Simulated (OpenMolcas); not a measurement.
# Cr²⁺ among point charges: CASSCF levels and susceptibility

Aim: the splitting of the states of Cr²⁺ in the field of 5 point charges, its lowest levels with spin-orbit coupling and its magnetic susceptibility.

The numbers are computed with OpenMolcas 26.06 (state-averaged CASSCF, spin-orbit coupling by RASSI with atomic mean-field integrals), except any that are marked as measured or tabulated.

1 further run of the same task is left out (set aside as unsound or not needed).

**1. The system**

- Species: Cr²⁺ (chromium, Z = 24, 22 electrons)
- Basis: ANO-RCC-VTZP [6s5p3d2f1g], 59 functions
- Scalar Hamiltonian: DKH2, point nucleus
- Inactive shells: 1s 2s 2p 3s 3p
- Active space: 4 electrons in 5 orbitals (3d)
- Some configurations of this space: 3d⁴
- Orbitals: optimised for each spin and parity, averaged over all roots

The outer shells:

3d4
```
3d [↑ ][↑ ][↑ ][↑ ][  ]
```

The ion sits among 5 point charges of -1.5 e arranged as a trigonal bipyramid (D3h), 2.07 Å from the ion, with the axial distance 1.780 Å.

Each step is its own input file, run in one work folder so that later steps find the files of earlier ones. Labels, J, g values, rates, χT and fits are worked out afterwards by a script from the matrices that RASSI stores.

**2. Basis and integrals**

Input file a.inp:

```
&GATEWAY
Coord
1

Cr 0.0 0.0 0.0
Basis=ANO-RCC-VTZP
Group=NoSym
NoMove
AngMom=0.0 0.0 0.0
AMFI
XField
5 Angstrom 0
2.070000 0.000000 0.000000 -1.500000
-1.035000 1.792673 0.000000 -1.500000
-1.035000 -1.792673 0.000000 -1.500000
0.000000 0.000000 1.780200 -1.500000
0.000000 0.000000 -1.780200 -1.500000
&SEWARD
```

Standard output:

```text
Basis set label: CR.ANO-RCC...6S5P3D2F1G.

      Electronic valence basis set:
      ------------------
      Associated Effective Charge  24.000000 au
      Associated Actual Charge     24.000000 au
      Nuclear Model: Point charge

      Shell  nPrim  nBasis  Cartesian Spherical Contaminant
         s      21       6        X
         p      15       5        X
         d      10       3                 X
         f       6       2                 X
         g       4       1                 X
                  Relativistic Douglas-Kroll-Hess integrals:
                    - DKH order of Hamiltonian: 2
                    - DKH order of Properties : 0
                  Atomic mean-field integrals
```

**3. Reference wave functions, quintets, 5 roots**

Input file a.inp:

```
&RASSCF
FileOrb=start.orb
Symmetry=1
Spin=5
nActEl=4 0 0
Inactive=9
Ras2=5
CIRoot=5 5 1
SDav=5
CIMx=300
Iter=120 100
PrWF=0.3
OrbListing=Nothing
MaxOrb=0
>>> COPY $Project.JobIph JOB001
```

start.orb holds the contracted functions of the basis, ordered by shell, or the orbitals of the step before.

Standard output (excerpt; [...] marks lines left out):

```text
[...]
      Number of active orbitals                  5
[...]
      Spin quantum number                      2.0
[...]
      Active orbitals                            5
[...]
      Number of CSFs                             5
      Number of root(s) required                 5
[...]
      Convergence after 14 iterations
[...]
      Natural orbitals and occupation numbers for root  1
      sym 1:   1.000000   1.000000   0.000000   1.000000   1.000000
      Natural orbitals and occupation numbers for root  2
      sym 1:   1.000000   0.000000   1.000000   1.000000   1.000000
      Natural orbitals and occupation numbers for root  3
      sym 1:   1.000000   1.000000   1.000000   0.000000   1.000000
::    RASSCF root number  1 Total energy:  -1053.00680682
::    RASSCF root number  2 Total energy:  -1052.97748768
::    RASSCF root number  3 Total energy:  -1052.97748768
::    RASSCF root number  4 Total energy:  -1052.95844809
::    RASSCF root number  5 Total energy:  -1052.95844809
```

**4. Reference wave functions, triplets, 45 roots**

Input file a.inp:

```
&RASSCF
FileOrb=start.orb
Symmetry=1
Spin=3
nActEl=4 0 0
Inactive=9
Ras2=5
CIRoot=45 45 1
SDav=45
CIMx=300
Iter=120 100
PrWF=0.3
OrbListing=Nothing
MaxOrb=0
>>> COPY $Project.JobIph JOB002
```

Standard output (excerpt; [...] marks lines left out):

```text
[...]
      Number of active orbitals                  5
[...]
      Spin quantum number                      1.0
[...]
      Active orbitals                            5
[...]
      Number of CSFs                            45
      Number of root(s) required                45
[...]
      Convergence after 13 iterations
[...]
      Natural orbitals and occupation numbers for root  1
      sym 1:   0.985221   0.985211   0.029576   0.999482   1.000510
      Natural orbitals and occupation numbers for root  2
      sym 1:   0.984955   0.985476   0.029576   1.000510   0.999482
      Natural orbitals and occupation numbers for root  3
      sym 1:   0.957942   0.957942   0.065086   1.009515   1.009515
::    RASSCF root number  1 Total energy:  -1052.91524213
::    RASSCF root number  2 Total energy:  -1052.91524213
::    RASSCF root number  3 Total energy:  -1052.91009602
[...]
::    RASSCF root number 27 Total energy:  -1052.85580189
::    RASSCF root number 28 Total energy:  -1052.85133278
::    RASSCF root number 29 Total energy:  -1052.85056982
::    RASSCF root number 30 Total energy:  -1052.84921793
```

**5. Reference wave functions, singlets, 50 roots**

Input file a.inp:

```
&RASSCF
FileOrb=start.orb
Symmetry=1
Spin=1
nActEl=4 0 0
Inactive=9
Ras2=5
CIRoot=50 50 1
SDav=50
CIMx=300
Iter=120 100
PrWF=0.3
OrbListing=Nothing
MaxOrb=0
>>> COPY $Project.JobIph JOB003
```

Standard output (excerpt; [...] marks lines left out):

```text
[...]
      Number of active orbitals                  5
[...]
      Spin quantum number                      0.0
[...]
      Active orbitals                            5
[...]
      Number of CSFs                            50
      Number of root(s) required                50
[...]
      Convergence after 12 iterations
[...]
      Natural orbitals and occupation numbers for root  1
      sym 1:   0.999898   0.999898   0.000125   1.000040   1.000040
      Natural orbitals and occupation numbers for root  2
      sym 1:   0.999945   0.999945   0.000111   1.000000   1.000000
      Natural orbitals and occupation numbers for root  3
      sym 1:   0.926761   0.926761   0.050583   1.047947   1.047947
::    RASSCF root number  1 Total energy:  -1052.87816721
::    RASSCF root number  2 Total energy:  -1052.87816057
::    RASSCF root number  3 Total energy:  -1052.86539729
[...]
::    RASSCF root number 27 Total energy:  -1052.80489366
::    RASSCF root number 28 Total energy:  -1052.80019755
::    RASSCF root number 29 Total energy:  -1052.80019754
::    RASSCF root number 30 Total energy:  -1052.79472516
```

**6. State interaction with spin-orbit coupling**

Input file a.inp:

```
&RASSI
NrOfJobIphs=3 5 45 50
1 2 3 4 5
1 2 3 4 5 6 7 8 9 10 11 12 13 14 15 16 17 18 19 20 21 22 23 24 25 26 27
28 29 30 31 32 33 34 35 36 37 38 39 40 41 42 43 44 45
1 2 3 4 5 6 7 8 9 10 11 12 13 14 15 16 17 18 19 20 21 22 23 24 25 26 27
28 29 30 31 32 33 34 35 36 37 38 39 40 41 42 43 44 45 46 47 48 49 50
IphNames
JOB001
JOB002
JOB003
EJob
SpinOrbit
DIPRint=1.0
SOCoupling=1000.0
Subsets=2
Property=9
'ANGMOM' 1 'ANGMOM' 2 'ANGMOM' 3 'MLTPL  1' 1 'MLTPL  1' 2 'MLTPL  1' 3
'AMFI' 1 'AMFI' 2 'AMFI' 3
SOProperty=3
'ANGMOM' 1 'ANGMOM' 2 'ANGMOM' 3
```

Standard output:

```text
SPIN-FREE ENERGIES:
  (Shifted by EMIN (a.u.) =      -1053.0068068232)

 SF State       Relative EMIN(au)   Rel lowest level(eV)    D:o, cm**(-1)      L_eff

     1             0.0000000000        0.0000000000              0.0000         2.0
     2             0.0293191431        0.7978145263           6434.8081         2.0
     3             0.0293191446        0.7978145678           6434.8085         2.0
     4             0.0483587313        1.3159081161          10613.5147         1.9
     5             0.0483587333        1.3159081701          10613.5152         1.9
     6             0.0915646882        2.4916020984          20096.1262         4.5
     7             0.0915646891        2.4916021222          20096.1264         4.5
     8             0.0967107987        2.6316348969          21225.5669         4.5
     9             0.0968186142        2.6345687081          21249.2297         4.5
    10             0.1047844124        2.8513291192          22997.5203         2.0
    11             0.1072624039        2.9187587033          23541.3766         4.0
    12             0.1072624039        2.9187587033          23541.3766         4.0
    13             0.1163277547        3.1654394653          25530.9911         2.8
    14             0.1163277555        3.1654394865          25530.9913         2.8
    15             0.1176446027        3.2012727240          25820.0058         3.5
    16             0.1196352657        3.2554414240          26256.9058         4.8
    17             0.1196352657        3.2554414240          26256.9058         4.8
    18             0.1231688698        3.3515956908          27032.4423         3.5
    19             0.1231688742        3.3515958099          27032.4433         3.5
    20             0.1265363192        3.4432286549          27771.5120         4.4
    21             0.1274136336        3.4671015974          27964.0603         3.8
    22             0.1274136377        3.4671017084          27964.0612         3.8
    23             0.1276635532        3.4739022546          28018.9113         3.7
    24             0.1276635532        3.4739022546          28018.9113         3.7
    51             0.1286396175        3.5004623195          28233.1326         5.7
    52             0.1286462516        3.5006428426          28234.5887         5.7
    25             0.1329590289        3.6179994903          29181.1339         3.3
    26             0.1331154073        3.6222547637          29215.4549         3.3
    27             0.1378043245        3.7498467000          30244.5533         2.8
    28             0.1378043245        3.7498467000          30244.5533         2.8
    53             0.1414095340        3.8479494494          31035.8054         4.8
    29             0.1441881417        3.9235592155          31645.6392         3.8
    30             0.1441881461        3.9235593366          31645.6402         3.8
    54             0.1451441791        3.9495743192          31855.4652         4.9
    55             0.1451441817        3.9495743903          31855.4658         4.9
    32             0.1510049291        4.1090534512          33141.7512         4.1
    31             0.1510049291        4.1090534512          33141.7512         4.1
    56             0.1510116950        4.1092375602          33143.2361         4.1
    57             0.1510116961        4.1092375909          33143.2363         4.1
    58             0.1544102711        4.2017175282          33889.1373         4.0
Eigenvalues of complex Hamiltonian:
   -----------------------------------
  (Shifted by EMIN (a.u.) =      -1053.0068068232)

 SO State       Relative EMIN(au)   Rel lowest level(eV)    D:o, cm**(-1)     J-value

     1            -0.0000933938        0.0000000000              0.0000         2.9
     2            -0.0000809438        0.0003387818              2.7325         2.7
     3            -0.0000809438        0.0003387817              2.7325         2.7
     4            -0.0000436498        0.0013536057             10.9176         2.3
     5            -0.0000436498        0.0013536057             10.9176         2.3
     6             0.0287457043        0.7847518399           6329.4504         2.2
     7             0.0287457043        0.7847518399           6329.4504         2.2
     8             0.0289951770        0.7915403368           6384.2034         2.6
     9             0.0290288814        0.7924574807           6391.6006         2.7
    10             0.0292811177        0.7993211788           6446.9601         2.8
    11             0.0292811192        0.7993212201           6446.9604         2.8
    12             0.0295509603        0.8066639697           6506.1837         2.7
    13             0.0295509603        0.8066639697           6506.1837         2.7
    14             0.0298215706        0.8140276510           6565.5758         2.1
    15             0.0298215707        0.8140276537           6565.5758         2.1
    16             0.0472711571        1.2888550891          10395.3173         1.6
    17             0.0472711790        1.2888556872          10395.3222         1.6
    18             0.0478199853        1.3037894659          10515.7712         2.3
    19             0.0478199853        1.3037894659          10515.7712         2.3
    20             0.0483495629        1.3182000056          10632.0001         2.4
    21             0.0483495648        1.3182000596          10632.0005         2.4
    22             0.0488611026        1.3321197100          10744.2701         2.2
    23             0.0488615072        1.3321307219          10744.3589         2.2
    24             0.0493564542        1.3455989163          10852.9872         1.6
    25             0.0493564542        1.3455989163          10852.9872         1.6
    26             0.0914401861        2.4907555971          20089.2987         2.8
    27             0.0914476540        2.4909588112          20090.9377         2.8
    28             0.0914737499        2.4916689171          20096.6651         2.9
    29             0.0914737508        2.4916689409          20096.6653         2.9
    30             0.0915598577        2.4940120285          20115.5636         2.9
    31             0.0915598577        2.4940120285          20115.5636         2.9
    32             0.0966611956        2.6328265055          21235.1779         3.8
    33             0.0966745211        2.6331891090          21238.1025         3.6
    34             0.0966745211        2.6331891091          21238.1025         3.6
    35             0.0967755326        2.6359377738          21260.2719         3.8
    36             0.0967957078        2.6364867687          21264.6999         3.7
    37             0.0967957078        2.6364867689          21264.6999         3.7
    38             0.1044411824        2.8445307310          22942.6876         2.2
    39             0.1045895449        2.8485678791          22975.2494         2.1
    40             0.1045895450        2.8485678821          22975.2494         2.1
    41             0.1071358252        2.9178556951          23534.0933         3.7
Weights of the five most important spin-orbit-free states for each spin-orbit state.

 SO State  Total energy (au)           Spin-free states, spin, and weights
 -------------------------------------------------------------------------------------------------------
    1        -0.000093       1 2.0  0.9979    2 2.0  0.0009    3 2.0  0.0009   10 1.0  0.0003   18 1.0  0.0000
    2        -0.000081       1 2.0  0.9982    3 2.0  0.0011    2 2.0  0.0003   10 1.0  0.0002   19 1.0  0.0001
    3        -0.000081       1 2.0  0.9982    2 2.0  0.0011    3 2.0  0.0003   10 1.0  0.0002   18 1.0  0.0001
    4        -0.000044       1 2.0  0.9992    2 2.0  0.0003    3 2.0  0.0003   18 1.0  0.0001   19 1.0  0.0001
    5        -0.000044       1 2.0  0.9992    3 2.0  0.0003    2 2.0  0.0003   18 1.0  0.0001   19 1.0  0.0001
    6         0.028746       3 2.0  0.4999    2 2.0  0.4993    1 2.0  0.0006   35 1.0  0.0001   20 1.0  0.0001
    7         0.028746       2 2.0  0.4999    3 2.0  0.4992    1 2.0  0.0006   35 1.0  0.0001   20 1.0  0.0001
    8         0.028995       2 2.0  0.4994    3 2.0  0.4994    4 2.0  0.0005    5 2.0  0.0005   28 1.0  0.0000
    9         0.029029       2 2.0  0.4985    3 2.0  0.4985    1 2.0  0.0017    4 2.0  0.0005    5 2.0  0.0005
   10         0.029281       2 2.0  0.9971    1 2.0  0.0009    4 2.0  0.0007    5 2.0  0.0007    3 2.0  0.0003
   11         0.029281       3 2.0  0.9971    1 2.0  0.0009    4 2.0  0.0007    5 2.0  0.0007    2 2.0  0.0003
   12         0.029551       3 2.0  0.4989    2 2.0  0.4989    5 2.0  0.0011    1 2.0  0.0005    4 2.0  0.0002
```

These steps: 29 s of run time, 1 thread, shared host.

Spin-free states, with their symmetry labels:

```csv
state,degeneracy,E (cm-1),free-ion L (%)
5A1,1,0,D (100)
5E,2,6435,D (100)
5E,2,10614,D (100)
3E,2,20096,H (74)
3A2,1,21226,H (79)
3A1,1,21249,H (79)
3A2,1,22998,P (54)
3E,2,23541,H (55)
3E,2,25531,G (44)
3A1,1,25820,G (79)
triplet,2,26257,H (98)
3E,2,27032,H (44)
3A2,1,27772,H (83)
3E,2,27964,H (47)
3E,2,28019,F (44)
1A1,1,28233,I (100)
1A2,1,28235,I (100)
3A1,1,29181,F (61)
3A2,1,29215,F (64)
3E,2,30245,P (39)
1A1,1,31036,I (55)
3E,2,31646,G (88)
1E,2,31855,I (59)
3E,2,33142,G (74)
```

With spin-orbit coupling:

| E (cm-1) | Degeneracy | 2S+1 | g |
| --- | --- | --- | --- |
| 0.0 | 1 | 5 |  |
| 2.7 | 2 | 5 | 0.00 0.00 4.00 |
| 10.9 | 2 | 5 | 0.00 0.00 8.01 |
| 6329 | 2 | 5 | 0.00 0.00 6.01 |
| 6384 | 1 | 5 |  |
| 6392 | 1 | 5 |  |
| 6447 | 2 | 5 | 0.00 0.00 2.00 |
| 6506 | 2 | 5 | 0.00 0.00 6.00 |
| 6566 | 2 | 5 | 0.00 0.00 10.01 |
| 10395 | 2 | 5 | 0.00 0.00 4.12 |
| 10516 | 2 | 5 | 0.00 0.00 0.12 |
| 10632 | 2 | 5 | 0.00 0.00 3.89 |
| 10744 | 1 | 5 |  |
| 10744 | 1 | 5 |  |
| 10853 | 2 | 5 | 0.00 0.00 11.89 |
| 20089 | 1 | 3 |  |
| 20091 | 1 | 3 |  |
| 20097 | 2 | 3 | 0.00 0.00 7.68 |
| 20116 | 2 | 3 | 0.00 0.00 11.68 |
| 21235 | 1 | 3 |  |
| 21238 | 2 | 3 | 0.00 0.00 1.55 |
| 21260 | 1 | 3 |  |
| 21265 | 2 | 3 | 0.00 0.00 6.44 |
| 22943 | 1 | 3 |  |

The table of states holds 24 of 67 computed; the rest, higher up, is left out. Labels of spin-orbit levels are those of the rotation subgroup (D3 for D3h). Principal g values are given for doublets only; a zero marks a field direction without first-order Zeeman splitting.

Powder χT (cm³ K/mol): 2.12 at 2 K, 2.61 at 5 K, 2.79 at 10 K, 2.86 at 20 K, 2.89 at 50 K, 2.91 at 100 K, 2.91 at 150 K, 2.92 at 200 K, 2.93 at 250 K, 2.94 at 300 K.

Orbitals of the lowest block (energies include the constant potential of the surroundings):

```csv
shell,space,energy (hartree),mean occupation,⟨r²⟩ (bohr²)
1s,inactive,-220.8649,2.000,0.00539
2s,inactive,-25.4175,2.000,0.100
2p,inactive,-21.0555,6.000,0.0824
3s,inactive,-2.1733,2.000,0.930
3p,inactive,-0.8829,6.000,1.08
3d,RAS2,,4.000,2.10
```

**7. Results**

```
                                            quantity                            value
                                              method                           CASSCF
                              spin-free ground state  5A1, 1-fold in its orbital part
first state of the same spin within the active space                  5E at 6430 cm⁻¹
                                        lowest level                           1-fold
                                          next level                         2.7 cm⁻¹
                                         χT at 300 K                   2.94 cm³ K/mol
                           effective moment at 300 K                          4.85 μB
```

The spin-free ground state (5A1) comes to 100 % from free-ion D terms and keeps the highest spin of the shell. χT at 300 K is 2.94, against 3.01 cm³ K/mol for the spin alone; near agreement at one temperature doesn't show that the orbital moment is quenched. An active space of the d shell alone favours high spin; real ions in strong fields can be low spin. The field of point charges can differ much from that of real complexes. With metal d orbitals alone active, the gaps between spin states are rough; where two lie within a few thousand cm-1, their order is open. Point charges carry no covalency, so the field is a model and not that of real ligands.

Run time: the OpenMolcas run behind this needed 29 s (wall time) on one thread (processor not recorded).
